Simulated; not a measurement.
# BGeP (triplet): PBE, r2SCAN, PBE0, B3LYP, wB97X-V over vertical spin and charge gaps and displaced geometries, cc-pVDZ

How well do these functionals follow the top wave-function level for BGeP (triplet) over vertical spin and charge gaps and displaced geometries?

Method: cc-pVDZ, all electrons in the functionals; program: unnamed code, Gaussian basis.

To be run: PBE, r2SCAN, PBE0, B3LYP, wB97X-V, at charge 0, triplet; charge 0, singlet; charge 0, quintet; charge 1, doublet; charge 1, quartet; displaced geometry v1; displaced geometry v2 (not every functional at every point).

32 further runs of the same task are left out: 3 for a known fault of the program, 12 that didn't finish, 17 set aside as unsound or not needed.

**1. The geometry**

The geometry is a PBE0/def2-TZVP stationary point (not a proven minimum). No spin-orbit coupling is included. The filled d shell of Ge may be among the frozen orbitals whatever the setting's name suggests; the logs give the count.

3 atoms, charge 0, spin multiplicity 3.

Atoms are counted from 1 here; the program's logs count them from 0.

Bond lengths: B1–Ge2 2.182 Å, B1–P3 1.788 Å, Ge2–P3 2.237 Å. Angles: Ge2–B1–P3 67.8°, B1–Ge2–P3 47.7°, B1–P3–Ge2 64.5°.

Geometry (Å):

```xyz
3

B     0.0000   -1.3568   -0.9052
Ge    0.0000    0.0559    0.7577
P     0.0000    0.3424   -1.4611
```

No dispersion term is added; wB97X-V holds VV10 nonlocal correlation. B3LYP takes the VWN-RPA correlation.

The geometry shown and the zero of energy belong to the point charge 0, triplet. The yardstick, UCCSDT(Q), and other wave-function levels (R restricted, U unrestricted, valence and pair active spaces) come from earlier runs.

**2. PBE, charge 0, triplet**

in.yaml reads:

```yaml
crystal:
  periodic: [false, false, false]
  atoms:
    - {symbol: B, position_ang: [0.000000, -1.356815, -0.905184]}
    - {symbol: Ge, position_ang: [0.000000, 0.055950, 0.757740]}
    - {symbol: P, position_ang: [0.000000, 0.342363, -1.461116]}
basis:
  gaussian: {orbitals: cc-pVDZ}
magnetization: {spin_polarized: true, initial_magnetization: 2}
hamiltonian: {xc: {name: PBE}}
output: {orbitals: {seedname: orbitals}}
```

The run is started by

```
$ dft run in.yaml --threads 1 --pin off --events-out ev --progress --plain --max-ram 2393MiB
```

Output (excerpt; [...] marks lines left out):

```text
Functional definition: PBE
  name "PBE"
  cite "Perdew, Burke & Ernzerhof, Phys. Rev. Lett. 77, 3865 (1996) doi:10.1103/PhysRevLett.77.3865"
  parent pbe
[...]
654 factors; integrals over basis functions are off by at most 7.8e-4 eV
[...]
mean field -66465.64231126 eV, -2442.5673029082 hartree, gradient 6.9e-5 eV, S^2 2.008795; 4 other end points of the search recorded, 0 dependent functions left out
reference -66465.64233784 eV, -2442.5673038851 hartree; 27, 25 occupied and 32, 34 virtual orbitals, 654 factors
Total energy: -66465.64233784 eV, -2442.5673038851 hartree
```

Run time: 4.7 s. Hardware: 1 thread of Arm Neoverse V2, shared host.

From the report: ⟨S²⟩ of the determinant 2.009 (pure triplet: 2.00).

**3. PBE, charge 0, singlet**

in.yaml: that of step 2 with these lines changed.

```diff
@@ -8,3 +8,3 @@
   gaussian: {orbitals: cc-pVDZ}
-magnetization: {spin_polarized: true, initial_magnetization: 2}
+magnetization: {spin_polarized: true, initial_magnetization: 0}
 hamiltonian: {xc: {name: PBE}}
```

Same command.

Output (excerpt; [...] marks lines left out):

```text
Functional definition: PBE
  name "PBE"
  cite "Perdew, Burke & Ernzerhof, Phys. Rev. Lett. 77, 3865 (1996) doi:10.1103/PhysRevLett.77.3865"
  parent pbe
[...]
654 factors; integrals over basis functions are off by at most 7.8e-4 eV
[...]
mean field -66465.87194405 eV, -2442.5757417576 hartree, gradient 1.3e-5 eV, S^2 0.491715; 6 other end points of the search recorded, 0 dependent functions left out
reference -66465.87197118 eV, -2442.5757427548 hartree; 26, 26 occupied and 33, 33 virtual orbitals, 654 factors
Total energy: -66465.87197118 eV, -2442.5757427548 hartree
```

Wall time 8 s (1 thread of Arm Neoverse V2, shared host).

From the report: ⟨S²⟩ of the determinant 0.492 (pure singlet: 0.00).

From charge 0, triplet: -5.3 kcal/mol.

**4. PBE, charge 0, quintet**

in.yaml: that of step 3 with these lines changed.

```diff
@@ -8,3 +8,3 @@
   gaussian: {orbitals: cc-pVDZ}
-magnetization: {spin_polarized: true, initial_magnetization: 0}
+magnetization: {spin_polarized: true, initial_magnetization: 4}
 hamiltonian: {xc: {name: PBE}}
```

Same command.

Output (excerpt; [...] marks lines left out):

```text
Functional definition: PBE
  name "PBE"
  cite "Perdew, Burke & Ernzerhof, Phys. Rev. Lett. 77, 3865 (1996) doi:10.1103/PhysRevLett.77.3865"
  parent pbe
[...]
654 factors; integrals over basis functions are off by at most 7.8e-4 eV
[...]
mean field -66462.97722254 eV, -2442.4693627043 hartree, gradient 1.1e-5 eV, S^2 6.004215; 7 other end points of the search recorded, 0 dependent functions left out
reference -66462.97725178 eV, -2442.4693637790 hartree; 28, 24 occupied and 31, 35 virtual orbitals, 654 factors
Total energy: -66462.97725178 eV, -2442.4693637790 hartree
```

Wall time 7.5 s (1 thread of Arm Neoverse V2, shared host).

From the report: ⟨S²⟩ of the determinant 6.004 (pure quintet: 6.00).

From charge 0, triplet: +61.5 kcal/mol.

**5. PBE, charge 1, doublet**

in.yaml: that of step 4 with these lines changed.

```diff
@@ -8,3 +8,4 @@
   gaussian: {orbitals: cc-pVDZ}
-magnetization: {spin_polarized: true, initial_magnetization: 4}
+total_charge: 1
+magnetization: {spin_polarized: true, initial_magnetization: 1}
 hamiltonian: {xc: {name: PBE}}
```

Same command.

Output (excerpt; [...] marks lines left out):

```text
Functional definition: PBE
  name "PBE"
  cite "Perdew, Burke & Ernzerhof, Phys. Rev. Lett. 77, 3865 (1996) doi:10.1103/PhysRevLett.77.3865"
  parent pbe
[...]
654 factors; integrals over basis functions are off by at most 7.8e-4 eV
[...]
mean field -66457.62754008 eV, -2442.2727655000 hartree, gradient 2.8e-5 eV, S^2 0.797281; 7 other end points of the search recorded, 0 dependent functions left out
reference -66457.62756854 eV, -2442.2727665458 hartree; 26, 25 occupied and 33, 34 virtual orbitals, 654 factors
Total energy: -66457.62756854 eV, -2442.2727665458 hartree
```

It took 7.5 s on 1 thread of Arm Neoverse V2, shared host.

From the report: ⟨S²⟩ of the determinant 0.797 (pure doublet: 0.75).

From charge 0, triplet: +184.8 kcal/mol.

**6. PBE, charge 1, quartet**

in.yaml: that of step 5 with these lines changed.

```diff
@@ -9,3 +9,3 @@
 total_charge: 1
-magnetization: {spin_polarized: true, initial_magnetization: 1}
+magnetization: {spin_polarized: true, initial_magnetization: 3}
 hamiltonian: {xc: {name: PBE}}
```

Launched as before.

Output (excerpt; [...] marks lines left out):

```text
Functional definition: PBE
  name "PBE"
  cite "Perdew, Burke & Ernzerhof, Phys. Rev. Lett. 77, 3865 (1996) doi:10.1103/PhysRevLett.77.3865"
  parent pbe
[...]
654 factors; integrals over basis functions are off by at most 7.8e-4 eV
[...]
mean field -66456.34707673 eV, -2442.2257093399 hartree, gradient 1.3e-5 eV, S^2 3.757674; 10 other end points of the search recorded, 0 dependent functions left out
reference -66456.34710827 eV, -2442.2257104990 hartree; 27, 24 occupied and 32, 35 virtual orbitals, 654 factors
Total energy: -66456.34710827 eV, -2442.2257104990 hartree
```

Wall time 8.5 s (1 thread of Arm Neoverse V2, shared host).

From the report: ⟨S²⟩ of the determinant 3.758 (pure quartet: 3.75).

From charge 0, triplet: +214.4 kcal/mol.

**7. PBE, displaced geometry v1**

in.yaml reads:

```yaml
crystal:
  periodic: [false, false, false]
  atoms:
    - {symbol: B, position_ang: [-0.012229, -1.358252, -0.883550]}
    - {symbol: Ge, position_ang: [-0.013062, 0.038371, 0.768221]}
    - {symbol: P, position_ang: [0.034902, 0.384094, -1.493248]}
basis:
  gaussian: {orbitals: cc-pVDZ}
magnetization: {spin_polarized: true, initial_magnetization: 2}
hamiltonian: {xc: {name: PBE}}
output: {orbitals: {seedname: orbitals}}
```

Launched as before.

Output (excerpt; [...] marks lines left out):

```text
Functional definition: PBE
  name "PBE"
  cite "Perdew, Burke & Ernzerhof, Phys. Rev. Lett. 77, 3865 (1996) doi:10.1103/PhysRevLett.77.3865"
  parent pbe
[...]
654 factors; integrals over basis functions are off by at most 8.4e-4 eV
[...]
mean field -66465.65537025 eV, -2442.5677828175 hartree, gradient 2.0e-5 eV, S^2 2.009209; 7 other end points of the search recorded, 0 dependent functions left out
reference -66465.65539683 eV, -2442.5677837943 hartree; 27, 25 occupied and 32, 34 virtual orbitals, 654 factors
Total energy: -66465.65539683 eV, -2442.5677837943 hartree
```

It took 7 s on 1 thread of Arm Neoverse V2, shared host.

From the report: ⟨S²⟩ of the determinant 2.009 (pure triplet: 2.00).

From charge 0, triplet: -0.3 kcal/mol.

**8. PBE, displaced geometry v2**

in.yaml reads:

```yaml
crystal:
  periodic: [false, false, false]
  atoms:
    - {symbol: B, position_ang: [0.128556, -1.355620, -0.913468]}
    - {symbol: Ge, position_ang: [-0.036318, 0.065518, 0.761049]}
    - {symbol: P, position_ang: [0.040302, 0.319508, -1.465987]}
basis:
  gaussian: {orbitals: cc-pVDZ}
magnetization: {spin_polarized: true, initial_magnetization: 2}
hamiltonian: {xc: {name: PBE}}
output: {orbitals: {seedname: orbitals}}
```

The command is unchanged.

Output (excerpt; [...] marks lines left out):

```text
Functional definition: PBE
  name "PBE"
  cite "Perdew, Burke & Ernzerhof, Phys. Rev. Lett. 77, 3865 (1996) doi:10.1103/PhysRevLett.77.3865"
  parent pbe
[...]
654 factors; integrals over basis functions are off by at most 7.9e-4 eV
[...]
mean field -66465.62746546 eV, -2442.5667573353 hartree, gradient 6.4e-5 eV, S^2 2.008803; 4 other end points of the search recorded, 0 dependent functions left out
reference -66465.62749212 eV, -2442.5667583149 hartree; 27, 25 occupied and 32, 34 virtual orbitals, 654 factors
Total energy: -66465.62749212 eV, -2442.5667583149 hartree
```

Run time: 4.8 s. Hardware: 1 thread of Arm Neoverse V2, shared host.

From the report: ⟨S²⟩ of the determinant 2.009 (pure triplet: 2.00).

From charge 0, triplet: +0.3 kcal/mol.

**9. r2SCAN, charge 0, triplet**

in.yaml reads:

```yaml
crystal:
  periodic: [false, false, false]
  atoms:
    - {symbol: B, position_ang: [0.000000, -1.356815, -0.905184]}
    - {symbol: Ge, position_ang: [0.000000, 0.055950, 0.757740]}
    - {symbol: P, position_ang: [0.000000, 0.342363, -1.461116]}
basis:
  gaussian: {orbitals: cc-pVDZ}
magnetization: {spin_polarized: true, initial_magnetization: 2}
hamiltonian: {xc: {name: r2SCAN}}
```

Same command.

Output (excerpt; [...] marks lines left out):

```text
Functional definition: r2SCAN
  name "r2SCAN"
  cite "Furness, Kaplan, Ning, Perdew & Sun, J. Phys. Chem. Lett. 11, 8208 (2020) doi:10.1021/acs.jpclett.0c02405"
  cite "Furness, Kaplan, Ning, Perdew & Sun, J. Phys. Chem. Lett. 11, 9248 (2020) doi:10.1021/acs.jpclett.0c03077"
  parent r2scan
[...]
654 factors; integrals over basis functions are off by at most 7.8e-4 eV
[...]
mean field -66478.06506754 eV, -2443.0238307811 hartree, gradient 4.8e-5 eV, S^2 2.014107; 0 other end points of the search recorded, 0 dependent functions left out
reference -66478.06507662 eV, -2443.0238311148 hartree; 27, 25 occupied and 32, 34 virtual orbitals, 654 factors
Total energy: -66478.06507662 eV, -2443.0238311148 hartree
```

Wall time 5.5 s (1 thread of Arm Neoverse V2, shared host).

From the report: ⟨S²⟩ of the determinant 2.014 (pure triplet: 2.00).

**10. r2SCAN, charge 0, singlet**

in.yaml: that of step 9 with these lines changed.

```diff
@@ -8,3 +8,4 @@
   gaussian: {orbitals: cc-pVDZ}
-magnetization: {spin_polarized: true, initial_magnetization: 2}
+magnetization: {spin_polarized: true, initial_magnetization: 0}
 hamiltonian: {xc: {name: r2SCAN}}
+output: {forces: true}
```

The command is unchanged.

Output:

```text
Functional definition: r2SCAN
  name "r2SCAN"
  cite "Furness, Kaplan, Ning, Perdew & Sun, J. Phys. Chem. Lett. 11, 8208 (2020) doi:10.1021/acs.jpclett.0c02405"
  cite "Furness, Kaplan, Ning, Perdew & Sun, J. Phys. Chem. Lett. 11, 9248 (2020) doi:10.1021/acs.jpclett.0c03077"
  parent r2scan
  parameter k0 = 0.174
  parameter k1 = 0.065
  parameter a1 = 4.9479
  exchange = r2scan_x(k0 = k0, k1 = k1, a1 = a1)
  correlation = r2scan_c
654 factors; integrals over basis functions are off by at most 7.8e-4 eV
mean field evaluation 1: about -66475.4592 eV, gradient 1.8e1 eV
mean field evaluation 2: about -66456.0794 eV, gradient 4.7e1 eV
mean field evaluation 4: about -66477.6908 eV, gradient 5.4e0 eV
mean field evaluation 8: about -66477.9570 eV, gradient 4.6e-2 eV
mean field evaluation 16: about -66477.9589 eV, gradient 2.7e-5 eV
mean field evaluation 32: about -66478.1746 eV, gradient 7.9e-1 eV
mean field evaluation 64: about -66478.1703 eV, gradient 1.4e0 eV
mean field -66478.19678157 eV, -2443.0286711824 hartree, gradient 5.0e-5 eV, S^2 0.699339; 5 other end points of the search recorded, 0 dependent functions left out
the calculation of the forces begins
reference -66478.19679051 eV, -2443.0286715109 hartree; 26, 26 occupied and 33, 33 virtual orbitals, 654 factors
Total energy: -66478.19679051 eV, -2443.0286715109 hartree
Atom 0 at     0.000000    -1.356815    -0.905184 Å, force     0.000000     1.028572     0.734725 eV/Å
Atom 1 at     0.000000     0.055950     0.757740 Å, force     0.000000    -0.918396     0.759529 eV/Å
Atom 2 at     0.000000     0.342363    -1.461116 Å, force    -0.000000    -0.110176    -1.494254 eV/Å
Dipole moment:    -0.000000     0.080025     0.126947 e Å
```

Wall time 16 s (1 thread of Arm Neoverse V2, shared host).

From the report: ⟨S²⟩ of the determinant 0.699 (pure singlet: 0.00). The determinant is far from a pure spin state, so its energy mixes those of several spin states (harmless only where they are near-degenerate, as at dissociation).

From charge 0, triplet: -3.0 kcal/mol.

**11. r2SCAN, charge 0, quintet**

in.yaml: that of step 10 with these lines changed.

```diff
@@ -8,4 +8,3 @@
   gaussian: {orbitals: cc-pVDZ}
-magnetization: {spin_polarized: true, initial_magnetization: 0}
+magnetization: {spin_polarized: true, initial_magnetization: 4}
 hamiltonian: {xc: {name: r2SCAN}}
-output: {forces: true}
```

Launched as before.

Output (excerpt; [...] marks lines left out):

```text
Functional definition: r2SCAN
  name "r2SCAN"
  cite "Furness, Kaplan, Ning, Perdew & Sun, J. Phys. Chem. Lett. 11, 8208 (2020) doi:10.1021/acs.jpclett.0c02405"
  cite "Furness, Kaplan, Ning, Perdew & Sun, J. Phys. Chem. Lett. 11, 9248 (2020) doi:10.1021/acs.jpclett.0c03077"
  parent r2scan
[...]
654 factors; integrals over basis functions are off by at most 7.8e-4 eV
[...]
mean field -66475.51454508 eV, -2442.9301008097 hartree, gradient 2.9e-5 eV, S^2 6.009840; 6 other end points of the search recorded, 0 dependent functions left out
reference -66475.51455464 eV, -2442.9301011609 hartree; 28, 24 occupied and 31, 35 virtual orbitals, 654 factors
Total energy: -66475.51455464 eV, -2442.9301011609 hartree
```

It took 17 s on 1 thread of Arm Neoverse V2, shared host.

From the report: ⟨S²⟩ of the determinant 6.010 (pure quintet: 6.00).

From charge 0, triplet: +58.8 kcal/mol.

**12. r2SCAN, charge 1, doublet**

in.yaml: that of step 11 with these lines changed.

```diff
@@ -8,3 +8,4 @@
   gaussian: {orbitals: cc-pVDZ}
-magnetization: {spin_polarized: true, initial_magnetization: 4}
+total_charge: 1
+magnetization: {spin_polarized: true, initial_magnetization: 1}
 hamiltonian: {xc: {name: r2SCAN}}
```

Same command.

Output (excerpt; [...] marks lines left out):

```text
Functional definition: r2SCAN
  name "r2SCAN"
  cite "Furness, Kaplan, Ning, Perdew & Sun, J. Phys. Chem. Lett. 11, 8208 (2020) doi:10.1021/acs.jpclett.0c02405"
  cite "Furness, Kaplan, Ning, Perdew & Sun, J. Phys. Chem. Lett. 11, 9248 (2020) doi:10.1021/acs.jpclett.0c03077"
  parent r2scan
[...]
654 factors; integrals over basis functions are off by at most 7.8e-4 eV
[...]
mean field -66469.81548428 eV, -2442.7206641883 hartree, gradient 4.5e-5 eV, S^2 0.917668; 2 other end points of the search recorded, 0 dependent functions left out
reference -66469.81549390 eV, -2442.7206645417 hartree; 26, 25 occupied and 33, 34 virtual orbitals, 654 factors
Total energy: -66469.81549390 eV, -2442.7206645417 hartree
```

Wall time 6.5 s (1 thread of Arm Neoverse V2, shared host).

From the report: ⟨S²⟩ of the determinant 0.918 (pure doublet: 0.75).

From charge 0, triplet: +190.2 kcal/mol.

**13. r2SCAN, charge 1, quartet**

in.yaml: that of step 12 with these lines changed.

```diff
@@ -9,3 +9,3 @@
 total_charge: 1
-magnetization: {spin_polarized: true, initial_magnetization: 1}
+magnetization: {spin_polarized: true, initial_magnetization: 3}
 hamiltonian: {xc: {name: r2SCAN}}
```

Launched as before.

Output (excerpt; [...] marks lines left out):

```text
Functional definition: r2SCAN
  name "r2SCAN"
  cite "Furness, Kaplan, Ning, Perdew & Sun, J. Phys. Chem. Lett. 11, 8208 (2020) doi:10.1021/acs.jpclett.0c02405"
  cite "Furness, Kaplan, Ning, Perdew & Sun, J. Phys. Chem. Lett. 11, 9248 (2020) doi:10.1021/acs.jpclett.0c03077"
  parent r2scan
[...]
654 factors; integrals over basis functions are off by at most 7.8e-4 eV
[...]
mean field -66468.71181971 eV, -2442.6801052632 hartree, gradient 2.1e-5 eV, S^2 3.763500; 4 other end points of the search recorded, 0 dependent functions left out
reference -66468.71182987 eV, -2442.6801056368 hartree; 27, 24 occupied and 32, 35 virtual orbitals, 654 factors
Total energy: -66468.71182987 eV, -2442.6801056368 hartree
```

It took 10 s on 1 thread of Arm Neoverse V2, shared host.

From the report: ⟨S²⟩ of the determinant 3.764 (pure quartet: 3.75).

From charge 0, triplet: +215.7 kcal/mol.

**14. r2SCAN, displaced geometry v1**

in.yaml reads:

```yaml
crystal:
  periodic: [false, false, false]
  atoms:
    - {symbol: B, position_ang: [-0.012229, -1.358252, -0.883550]}
    - {symbol: Ge, position_ang: [-0.013062, 0.038371, 0.768221]}
    - {symbol: P, position_ang: [0.034902, 0.384094, -1.493248]}
basis:
  gaussian: {orbitals: cc-pVDZ}
magnetization: {spin_polarized: true, initial_magnetization: 2}
hamiltonian: {xc: {name: r2SCAN}}
```

Same command.

Output (excerpt; [...] marks lines left out):

```text
Functional definition: r2SCAN
  name "r2SCAN"
  cite "Furness, Kaplan, Ning, Perdew & Sun, J. Phys. Chem. Lett. 11, 8208 (2020) doi:10.1021/acs.jpclett.0c02405"
  cite "Furness, Kaplan, Ning, Perdew & Sun, J. Phys. Chem. Lett. 11, 9248 (2020) doi:10.1021/acs.jpclett.0c03077"
  parent r2scan
[...]
654 factors; integrals over basis functions are off by at most 8.4e-4 eV
[...]
mean field -66478.04916265 eV, -2443.0232462872 hartree, gradient 1.8e-5 eV, S^2 2.014669; 1 other end points of the search recorded, 0 dependent functions left out
reference -66478.04917174 eV, -2443.0232466213 hartree; 27, 25 occupied and 32, 34 virtual orbitals, 654 factors
Total energy: -66478.04917174 eV, -2443.0232466213 hartree
```

It took 8 s on 1 thread of Arm Neoverse V2, shared host.

From the report: ⟨S²⟩ of the determinant 2.015 (pure triplet: 2.00).

From charge 0, triplet: +0.4 kcal/mol.

**15. r2SCAN, displaced geometry v2**

in.yaml reads:

```yaml
crystal:
  periodic: [false, false, false]
  atoms:
    - {symbol: B, position_ang: [0.128556, -1.355620, -0.913468]}
    - {symbol: Ge, position_ang: [-0.036318, 0.065518, 0.761049]}
    - {symbol: P, position_ang: [0.040302, 0.319508, -1.465987]}
basis:
  gaussian: {orbitals: cc-pVDZ}
magnetization: {spin_polarized: true, initial_magnetization: 2}
hamiltonian: {xc: {name: r2SCAN}}
```

The command is unchanged.

Output (excerpt; [...] marks lines left out):

```text
Functional definition: r2SCAN
  name "r2SCAN"
  cite "Furness, Kaplan, Ning, Perdew & Sun, J. Phys. Chem. Lett. 11, 8208 (2020) doi:10.1021/acs.jpclett.0c02405"
  cite "Furness, Kaplan, Ning, Perdew & Sun, J. Phys. Chem. Lett. 11, 9248 (2020) doi:10.1021/acs.jpclett.0c03077"
  parent r2scan
[...]
654 factors; integrals over basis functions are off by at most 7.9e-4 eV
[...]
mean field -66478.05164443 eV, -2443.0233374911 hartree, gradient 4.2e-5 eV, S^2 2.014218; 0 other end points of the search recorded, 0 dependent functions left out
reference -66478.05165353 eV, -2443.0233378252 hartree; 27, 25 occupied and 32, 34 virtual orbitals, 654 factors
Total energy: -66478.05165353 eV, -2443.0233378252 hartree
```

Run time: 5.5 s. Hardware: 1 thread of Arm Neoverse V2, shared host.

From the report: ⟨S²⟩ of the determinant 2.014 (pure triplet: 2.00).

From charge 0, triplet: +0.3 kcal/mol.

**16. PBE0, charge 0, triplet**

in.yaml reads:

```yaml
crystal:
  periodic: [false, false, false]
  atoms:
    - {symbol: B, position_ang: [0.000000, -1.356815, -0.905184]}
    - {symbol: Ge, position_ang: [0.000000, 0.055950, 0.757740]}
    - {symbol: P, position_ang: [0.000000, 0.342363, -1.461116]}
basis:
  gaussian: {orbitals: cc-pVDZ}
magnetization: {spin_polarized: true, initial_magnetization: 2}
hamiltonian: {xc: {name: PBE0}}
output: {orbitals: {seedname: orbitals}}
```

Same command.

Output (excerpt; [...] marks lines left out):

```text
Functional definition: PBE0
  name "PBE0"
  cite "Adamo & Barone, J. Chem. Phys. 110, 6158 (1999) doi:10.1063/1.478522"
  cite "Perdew, Burke & Ernzerhof, Phys. Rev. Lett. 77, 3865 (1996) doi:10.1103/PhysRevLett.77.3865"
  parent pbe
[...]
654 factors; integrals over basis functions are off by at most 7.8e-4 eV
[...]
mean field -66467.84546736 eV, -2442.6482674018 hartree, gradient 5.7e-5 eV, S^2 2.013587; 0 other end points of the search recorded, 0 dependent functions left out
reference -66467.84548731 eV, -2442.6482681350 hartree; 27, 25 occupied and 32, 34 virtual orbitals, 654 factors
Total energy: -66467.84548731 eV, -2442.6482681350 hartree
```

It took 2.8 s on 1 thread of Arm Neoverse V2, shared host.

From the report: ⟨S²⟩ of the determinant 2.014 (pure triplet: 2.00).

(Part 1 of 3 ends here.)
